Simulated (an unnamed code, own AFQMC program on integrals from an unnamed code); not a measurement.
# GeNH₂ (doublet): quantum Monte Carlo beside coupled cluster, cc-pVDZ, part 2 of 2

unnamed code, Gaussian basis, and an in-house AFQMC program on its integrals; all values are calculated; cc-pVDZ, frozen cores. The steps go on from the part before.

## (9) CCSDT(Q) on UHF

in.yaml

```yaml
crystal:
  periodic: [false, false, false]
  atoms:
    - {symbol: Ge, position_ang: [0.000000, 0.000000, 0.431903]}
    - {symbol: N, position_ang: [0.000000, 0.000000, -1.883353]}
    - {symbol: H, position_ang: [0.000000, 0.830871, -2.477269]}
    - {symbol: H, position_ang: [0.000000, -0.830871, -2.477269]}
basis:
  gaussian: {orbitals: cc-pVDZ}
magnetization: {spin_polarized: true, initial_magnetization: 1}
correlation: {method: ccsdt_q, electrons: outside_noble_gas}
```

Command:

```sh
$ dft run in.yaml --threads 1 --pin off --events-out ev --progress --plain --max-ram 1382MiB
```

Log:

```text
Functional definition: HF
  name "HF"
  cite "Fock, Z. Phys. 61, 126 (1930) doi:10.1007/BF01340294"
  parent pbe
  exchange = exact_x
  correlation = 0
984 factors; integrals over basis functions are off by at most 1.8e-7 eV
mean field evaluation 1: about -57980.7619 eV, gradient 2.5e1 eV
mean field evaluation 2: about -57980.7908 eV, gradient 2.5e1 eV
mean field evaluation 4: about -57984.0475 eV, gradient 2.2e0 eV
mean field evaluation 8: about -57984.1124 eV, gradient 2.1e-1 eV
mean field evaluation 16: about -57984.1177 eV, gradient 3.2e-6 eV
mean field evaluation 32: about -57984.1177 eV, gradient 3.9e-3 eV
mean field evaluation 64: about -57983.6519 eV, gradient 2.5e-6 eV
mean field evaluation 96: about -57983.6910 eV, gradient 2.7e-6 eV
mean field evaluation 128: about -57984.0709 eV, gradient 3.9e-2 eV
mean field evaluation 160: about -57982.5080 eV, gradient 2.7e-1 eV
mean field evaluation 192: about -57983.6216 eV, gradient 1.2e0 eV
mean field evaluation 224: about -57983.6473 eV, gradient 6.7e-1 eV
mean field evaluation 256: about -57980.6096 eV, gradient 1.5e1 eV
mean field evaluation 288: about -57983.6910 eV, gradient 7.9e-4 eV
mean field evaluation 320: about -57983.6908 eV, gradient 5.3e-2 eV
mean field evaluation 352: about -57984.0709 eV, gradient 2.7e-2 eV
mean field evaluation 384: about -57984.1174 eV, gradient 3.8e-2 eV
mean field evaluation 416: about -57982.4813 eV, gradient 8.0e-4 eV
mean field evaluation 448: about -57982.8541 eV, gradient 1.2e0 eV
mean field evaluation 480: about -57982.1333 eV, gradient 5.4e0 eV
mean field evaluation 512: about -57983.3321 eV, gradient 2.1e0 eV
mean field evaluation 544: about -57981.9600 eV, gradient 1.1e-3 eV
mean field evaluation 576: about -57981.9458 eV, gradient 3.4e-1 eV
mean field evaluation 608: about -57981.5135 eV, gradient 5.6e-1 eV
mean field evaluation 640: about -57981.3349 eV, gradient 2.5e-2 eV
mean field evaluation 672: about -57983.6519 eV, gradient 2.6e-2 eV
mean field evaluation 704: about -57984.0710 eV, gradient 7.9e-4 eV
mean field evaluation 736: about -57983.0182 eV, gradient 9.2e-1 eV
mean field evaluation 768: about -57981.7463 eV, gradient 2.6e-1 eV
mean field evaluation 800: about -57981.4201 eV, gradient 1.1e-3 eV
mean field evaluation 832: about -57981.4987 eV, gradient 4.9e0 eV
mean field evaluation 864: about -57981.0883 eV, gradient 3.3e-1 eV
mean field evaluation 896: about -57980.0853 eV, gradient 1.2e-1 eV
mean field evaluation 928: about -57978.5722 eV, gradient 6.6e-3 eV
mean field evaluation 960: about -57982.4813 eV, gradient 3.6e-3 eV
mean field evaluation 992: about -57980.5022 eV, gradient 1.5e1 eV
mean field evaluation 1024: about -57981.9536 eV, gradient 2.7e-1 eV
mean field evaluation 1056: about -57984.1161 eV, gradient 7.2e-2 eV
mean field evaluation 1088: about -57983.3484 eV, gradient 2.0e0 eV
mean field evaluation 1120: about -57981.9543 eV, gradient 1.4e-2 eV
mean field evaluation 1152: about -57981.0897 eV, gradient 2.1e-4 eV
mean field evaluation 1184: about -57981.0985 eV, gradient 9.4e-1 eV
mean field evaluation 1216: about -57978.4102 eV, gradient 2.6e0 eV
mean field evaluation 1248: about -57980.1001 eV, gradient 9.8e0 eV
mean field evaluation 1280: about -57983.6910 eV, gradient 8.5e-3 eV
mean field evaluation 1312: about -57983.9543 eV, gradient 1.4e-2 eV
mean field evaluation 1344: about -57984.4289 eV, gradient 7.1e-3 eV
mean field evaluation 1376: about -57977.9995 eV, gradient 1.6e1 eV
mean field evaluation 1408: about -57982.4813 eV, gradient 5.2e-3 eV
mean field evaluation 1440: about -57983.3777 eV, gradient 2.0e0 eV
mean field evaluation 1472: about -57984.0451 eV, gradient 2.3e0 eV
mean field evaluation 1504: about -57981.7040 eV, gradient 2.5e-1 eV
mean field -57984.42892180 eV, -2130.8884596185 hartree, gradient 1.8e-6 eV, S^2 1.629359; 30 other end points of the search recorded, 0 dependent functions left out
determinant -57984.42892180 eV, -2130.8884596185 hartree, with singles and doubles -57991.29285111 eV, -2131.1407043683 hartree
determinant -57984.11767507 eV, -2130.8770215122 hartree, with singles and doubles -57991.40695266 eV, -2131.1448975228 hartree
determinant -57984.10466562 eV, -2130.8765434236 hartree, with singles and doubles -57991.39394443 eV, -2131.1444194792 hartree
determinant -57984.07096569 eV, -2130.8753049741 hartree, with singles and doubles -57991.12089642 eV, -2131.1343851499 hartree
determinant -57983.95432209 eV, -2130.8710184010 hartree, with singles and doubles -57991.31158503 eV, -2131.1413928270 hartree
determinant -57983.69098417 eV, -2130.8613409110 hartree, with singles and doubles -57990.81240651 eV, -2131.1230483547 hartree
determinant -57983.65188344 eV, -2130.8599039856 hartree, with singles and doubles -57989.74916313 eV, -2131.0839748814 hartree
determinant -57982.48128422 eV, -2130.8168852578 hartree, with singles and doubles -57989.02322092 eV, -2131.0572969971 hartree
determinant -57982.15577842 eV, -2130.8049231400 hartree, with singles and doubles -57988.71416256 eV, -2131.0459393119 hartree
determinant -57981.96003685 eV, -2130.7977297703 hartree, with singles and doubles -57988.59120142 eV, -2131.0414205733 hartree
determinant -57981.95496573 eV, -2130.7975434101 hartree, with singles and doubles -57989.36253884 eV, -2131.0697667008 hartree
determinant -57981.95429073 eV, -2130.7975186040 hartree, with singles and doubles -57988.18361429 eV, -2131.0264420225 hartree
determinant -57981.74877792 eV, -2130.7899661475 hartree, with singles and doubles -57988.00798220 eV, -2131.0199876623 hartree
determinant -57981.52162072 eV, -2130.7816182747 hartree, with singles and doubles -57987.83618645 eV, -2131.0136742851 hartree
determinant -57981.42009203 eV, -2130.7778871641 hartree, with singles and doubles -57987.72408870 eV, -2131.0095547687 hartree
determinant -57981.33491215 eV, -2130.7747568612 hartree, with singles and doubles -57987.61687522 eV, -2131.0056147458 hartree
determinant -57981.12559561 eV, -2130.7670646201 hartree, with singles and doubles -57987.53227007 eV, -2131.0025055639 hartree
determinant -57981.09464870 eV, -2130.7659273421 hartree, with singles and doubles -57988.67193528 eV, -2131.0443874880 hartree
determinant -57981.08970578 eV, -2130.7657456933 hartree, with singles and doubles -57987.51768028 eV, -2131.0019693992 hartree
determinant -57984.42892180 eV, -2130.8884596185 hartree, with singles and doubles -57991.37532192 eV, -2131.1437351146 hartree
determinant -57984.11767507 eV, -2130.8770215122 hartree, with singles and doubles -57991.41080783 eV, -2131.1450391977 hartree
determinant -57984.10466562 eV, -2130.8765434236 hartree, with singles and doubles -57991.40629113 eV, -2131.1448732121 hartree
determinant -57984.07096569 eV, -2130.8753049741 hartree, with singles and doubles -57991.30261474 eV, -2131.1410631749 hartree
determinant -57983.95432209 eV, -2130.8710184010 hartree, with singles and doubles -57991.35396058 eV, -2131.1429500998 hartree
15 core orbitals not correlated: weight in the atoms' cores, before any rotation towards them, 1.000 or more for the frozen orbitals, at most 0.000 for the correlated occupied ones
reference -57984.11767507 eV, -2130.8770215122 hartree; 6, 5 occupied and 30, 31 virtual orbitals, 984 factors
second order -6.64365058 eV of doubles, -0.00000000 eV of singles
cycle   1  -6.85353225 eV  change   -2.1e-1 eV  update   1.4e-1
cycle   2  -7.21499182 eV  change   -3.6e-1 eV  update   1.0e-1
cycle   3  -7.58078099 eV  change   -3.7e-1 eV  update   5.4e-2
cycle   4  -7.63928130 eV  change   -5.9e-2 eV  update   3.1e-2
cycle   5  -7.61750580 eV  change    2.2e-2 eV  update   2.2e-2
cycle   6  -7.64134196 eV  change   -2.4e-2 eV  update   1.4e-2
cycle   7  -7.65801646 eV  change   -1.7e-2 eV  update   6.4e-3
cycle   8  -7.65705037 eV  change    9.7e-4 eV  update   3.3e-3
cycle   9  -7.65797644 eV  change   -9.3e-4 eV  update   2.6e-3
cycle  10  -7.65929017 eV  change   -1.3e-3 eV  update   2.0e-3
cycle  11  -7.65788396 eV  change    1.4e-3 eV  update   1.5e-3
cycle  12  -7.65945725 eV  change   -1.6e-3 eV  update   1.1e-3
cycle  13  -7.66012651 eV  change   -6.7e-4 eV  update   6.0e-4
cycle  14  -7.66041909 eV  change   -2.9e-4 eV  update   4.0e-4
cycle  15  -7.66043562 eV  change   -1.7e-5 eV  update   2.0e-4
cycle  16  -7.66057580 eV  change   -1.4e-4 eV  update   1.2e-4
cycle  17  -7.66057798 eV  change   -2.2e-6 eV  update   8.8e-5
cycle  18  -7.66055306 eV  change    2.5e-5 eV  update   4.7e-5
cycle  19  -7.66053111 eV  change    2.2e-5 eV  update   2.9e-5
cycle  20  -7.66051309 eV  change    1.8e-5 eV  update   1.6e-5
cycle  21  -7.66050728 eV  change    5.8e-6 eV  update   1.0e-5
cycle  22  -7.66050904 eV  change   -1.8e-6 eV  update   5.9e-6
cycle  23  -7.66050843 eV  change    6.1e-7 eV  update   3.7e-6
cycle  24  -7.66051037 eV  change   -1.9e-6 eV  update   2.9e-6
cycle  25  -7.66051100 eV  change   -6.3e-7 eV  update   2.1e-6
cycle  26  -7.66051212 eV  change   -1.1e-6 eV  update   1.5e-6
cycle  27  -7.66051261 eV  change   -4.9e-7 eV  update   1.0e-6
perturbative correction -0.06364966 eV, -0.0023390817 hartree
Total energy: -57991.84183734 eV, -2131.1608792399 hartree
```

Wall time 2.5 min (1 thread of Intel Xeon at 2.50GHz (Skylake/Cascade Lake), shared host); peak memory 0.29 GiB.

From the report: ⟨S²⟩ of the determinant 0.777 (pure doublet: 0.75); correlation -7.7242 eV; T1 0.057; largest double amplitude 0.15.

## (10) Phaseless AFQMC, CISD trial on UHF

It reads the integrals that the CCSD(T) run on this determinant wrote.

Command:

```sh
$ afqmc ham --method phaseless --trial cisd --walkers 60 --populations 1 --least-time 40 --time-step 0.005 --steps-per-block 50 --equilibration-blocks 28 --max-blocks 300 --target-error 0.0004 --factor-cut 1e-05 --start spin_pure --seed 746 --release-times 0.24,0.51,0.99,1.62,2.4 --release-step 0.03 --release-every 4 --taylor-order 6
```

Log:

```text
orbitals 36  electrons 6 5  factors 272 of 553
reference energy -2130.87701896 Eh
CCSD correlation -0.26801807 Eh in 16 cycles, weight of the determinant in the CISD state 0.8371
energy of the start -2131.144873 Eh
 block  time / (1/Eh)  mean weight  energy / Eh
     1     0.250  0.9994  -2131.141628
     2     0.500  0.9993  -2131.145248
     3     0.750  1.0004  -2131.147430
     4     1.000  1.0008  -2131.156951
     5     1.250  0.9998  -2131.169150
     6     1.500  0.9996  -2131.156485
     7     1.750  1.0023  -2131.155447
     8     2.000  1.0004  -2131.151797
     9     2.250  0.9989  -2131.150200
    10     2.500  0.9987  -2131.153631
    11     2.750  0.9970  -2131.155757
    16     4.000  1.0030  -2131.165516
    21     5.250  0.9995  -2131.179567
    26     6.500  0.9998  -2131.160443
    31     7.750  0.9993  -2131.155853
    36     9.000  1.0017  -2131.164938
    41    10.250  1.0015  -2131.149955
    46    11.500  0.9988  -2131.162185
    51    12.750  1.0018  -2131.156729
    56    14.000  1.0004  -2131.165273
    61    15.250  1.0012  -2131.167141
    66    16.500  0.9957  -2131.178664
    71    17.750  1.0016  -2131.156063
    76    19.000  1.0008  -2131.164965
    81    20.250  0.9987  -2131.150293
    86    21.500  0.9984  -2131.162743
    91    22.750  1.0017  -2131.161110
    96    24.000  1.0015  -2131.166474
   101    25.250  0.9988  -2131.152576
   106    26.500  1.0014  -2131.148302
   111    27.750  1.0006  -2131.165286
   116    29.000  0.9977  -2131.148879
   121    30.250  0.9994  -2131.172007
   126    31.500  0.9997  -2131.163785
   131    32.750  0.9991  -2131.168449
   136    34.000  0.9986  -2131.153252
   141    35.250  0.9992  -2131.160736
   146    36.500  0.9994  -2131.153636
   151    37.750  1.0014  -2131.146077
   156    39.000  0.9970  -2131.153812
   161    40.250  1.0020  -2131.161483
   166    41.500  1.0006  -2131.152862
   171    42.750  0.9985  -2131.161445
   176    44.000  0.9990  -2131.163993
   181    45.250  1.0022  -2131.153139
   186    46.500  0.9987  -2131.157475
   191    47.750  0.9987  -2131.153841
   196    49.000  0.9998  -2131.162111
   201    50.250  1.0004  -2131.147926
   206    51.500  0.9978  -2131.162676
   211    52.750  1.0011  -2131.166310
   216    54.000  0.9980  -2131.165421
   221    55.250  1.0016  -2131.154927
blocks merged  error / Eh  count
     1  0.000566  197
     2  0.000631  98
     4  0.000640  49
     8  0.000716  24
    16  0.000790  12
released: time / (1/Eh)  energy / Eh  error  mean overlap
  0.24  -2131.159591  0.000897  0.9946
  0.51  -2131.159742  0.001078  0.9833
  0.99  -2131.160136  0.001028  0.9820
  1.62  -2131.161427  0.001567  0.9686
  2.40  -2131.158366  0.001973  1.0073
energy -2131.158638 +/- 0.000716 Eh
```

Energy -57991.7808 ± 0.0195 eV. Caveats: constraint bias not in the error; error above the target.

## (11) Phaseless AFQMC, single-determinant trial on UHF

It reads the integrals that the CCSD(T) run on this determinant wrote.

Command:

```sh
$ afqmc ham --method phaseless --trial hf --walkers 120 --populations 1 --least-time 40 --time-step 0.005 --steps-per-block 20 --equilibration-blocks 112 --max-blocks 600 --target-error 0.0012000000000000001 --factor-cut 1e-05 --start spin_pure --seed 5305 --taylor-order 6
```

Log:

```text
orbitals 36  electrons 6 5  factors 272 of 553
reference energy -2130.87701896 Eh
CCSD correlation -0.26801807 Eh in 16 cycles, weight of the determinant in the CISD state 0.8371
energy of the start -2130.877397 Eh
 block  time / (1/Eh)  mean weight  energy / Eh
     1     0.100  0.9996  -2130.940536
     2     0.200  1.0018  -2130.990709
     3     0.300  1.0015  -2131.016414
     4     0.400  1.0007  -2131.041711
     5     0.500  0.9993  -2131.070681
     6     0.600  1.0009  -2131.077910
     7     0.700  1.0002  -2131.083288
     8     0.800  0.9993  -2131.097373
     9     0.900  1.0003  -2131.099531
    10     1.000  1.0012  -2131.137598
    18     1.800  1.0001  -2131.169868
    35     3.500  0.9992  -2131.140215
    52     5.200  1.0008  -2131.136323
    69     6.900  0.9986  -2131.127462
    86     8.600  1.0009  -2131.223834
   103    10.300  0.9989  -2131.136277
   120    12.000  0.9985  -2131.131846
   137    13.700  1.0008  -2131.111282
   154    15.400  1.0000  -2131.167939
   171    17.100  1.0012  -2131.233225
   188    18.800  0.9998  -2131.123811
   205    20.500  1.0009  -2131.195342
   222    22.200  0.9985  -2131.157235
   239    23.900  1.0010  -2131.199673
   256    25.600  0.9998  -2131.137497
   273    27.300  1.0009  -2131.160771
   290    29.000  1.0004  -2131.172688
   307    30.700  1.0015  -2131.198420
   324    32.400  1.0016  -2131.177054
   341    34.100  0.9995  -2131.180466
   358    35.800  0.9993  -2131.157348
   375    37.500  1.0002  -2131.163233
   392    39.200  0.9995  -2131.188740
   409    40.900  0.9992  -2131.159315
   426    42.600  0.9976  -2131.156704
   443    44.300  1.0011  -2131.172845
   460    46.000  0.9987  -2131.108654
   477    47.700  0.9991  -2131.141495
   494    49.400  1.0025  -2131.142111
   511    51.100  0.9992  -2131.157883
   528    52.800  0.9998  -2131.181206
   545    54.500  0.9994  -2131.141498
   562    56.200  1.0034  -2131.137665
   579    57.900  0.9985  -2131.107637
   596    59.600  0.9989  -2131.161314
   613    61.300  0.9995  -2131.172866
   630    63.000  0.9982  -2131.199165
   647    64.700  1.0012  -2131.226167
   664    66.400  1.0013  -2131.219428
   681    68.100  1.0014  -2131.113966
   698    69.800  1.0022  -2131.154147
blocks merged  error / Eh  count
     1  0.001294  600
     2  0.001724  300
     4  0.002257  150
     8  0.002846  75
    16  0.003235  37
    32  0.004010  18
    64  0.004303  9
energy -2131.165928 +/- 0.004010 Eh
```

Energy -57991.9792 ± 0.1091 eV. The run doesn't count as converged. Caveats: constraint bias not in the error; error above the target.

## (12) Free-projection AFQMC, CISD trial on UHF

It reads the integrals that the CCSD(T) run on this determinant wrote.

Command:

```sh
$ afqmc ham --method free --trial cisd --walkers 60 --time-step 0.03 --max-blocks 80 --target-error 0.0004 --factor-cut 1e-05 --seed 8877 --times 0,0.21,0.42,0.81,1.2,1.8,2.4,3 --taylor-order 8
```

Log:

```text
orbitals 36  electrons 6 5  factors 272 of 553
reference energy -2130.87701896 Eh
CCSD correlation -0.26801807 Eh in 16 cycles, weight of the determinant in the CISD state 0.8371
repeat  energy at the last time / Eh  error
    10  -2131.159205  0.002600
    20  -2131.161280  0.001665
    30  -2131.159560  0.001416
    40  -2131.159234  0.001347
    50  -2131.159324  0.001277
    60  -2131.158533  0.001207
    70  -2131.158459  0.001094
time / (1/Eh)  energy / Eh  error  mean overlap
  0.00  -2131.145381  0.000337  1.1958
  0.21  -2131.150737  0.000436  1.1894
  0.42  -2131.153161  0.000436  1.1889
  0.81  -2131.154590  0.000476  1.1995
  1.20  -2131.155990  0.000537  1.2001
  1.80  -2131.157307  0.000757  1.2064
  2.40  -2131.157921  0.000751  1.2416
  3.00  -2131.158339  0.001077  1.2777
energy -2131.158339 +/- 0.001077 Eh
```

Energy -57991.7727 ± 0.0293 eV. Caveats: remainder of the start not in the error; error above the target.

## (13) AFQMC on the ladder

On the UHF determinant, counted from CCSDT(Q) (a yardstick, not exact):

```csv
level,energy (eV),from CCSDT(Q) (kJ/mol),statistical error (kJ/mol)
HF,-57984.1176,+745.3,
MP2,-57990.7613,+104.3,
CCSD,-57991.4108,+41.6,
CCSD(T),-57991.7387,+10.0,
CCSDT(Q),-57991.8418,0.0,
"Phaseless AFQMC, CISD trial, step 0.005, 60 walkers",-57991.7808,+5.9,1.9
"Free-projection AFQMC, CISD trial, step 0.03, 60 walkers",-57991.7727,+6.7,2.8
```

The functionals' totals stand on their own zeros and serve differences with other points: PBE -58027.684 eV; r2SCAN -58036.682 eV; PBE0 -58028.921 eV; B3LYP -58039.264 eV; wB97M-V -58034.006 eV; B2PLYP -58025.070 eV.

## (14) Outcome

What follows sums up all 2 parts.

```
                                              quantity              value
                          CCSD(T) on UHF from CCSDT(Q)       +10.0 kJ/mol
      Phaseless AFQMC, CISD trial on UHF from CCSDT(Q)  +5.9 ± 1.9 kJ/mol
Free-projection AFQMC, CISD trial on UHF from CCSDT(Q)  +6.7 ± 2.8 kJ/mol
```

**Reading.** On UHF the phaseless walk with the CISD trial lies +5.9 kJ/mol from CCSDT(Q), 3 times its error bar. Free projection has no constraint; at the last time it gives +6.7 ± 2.8 kJ/mol, and from a start that isn't spin pure other spins can mix in. Error bars are statistical and leave out the constraint, the time step and what remains of the start.
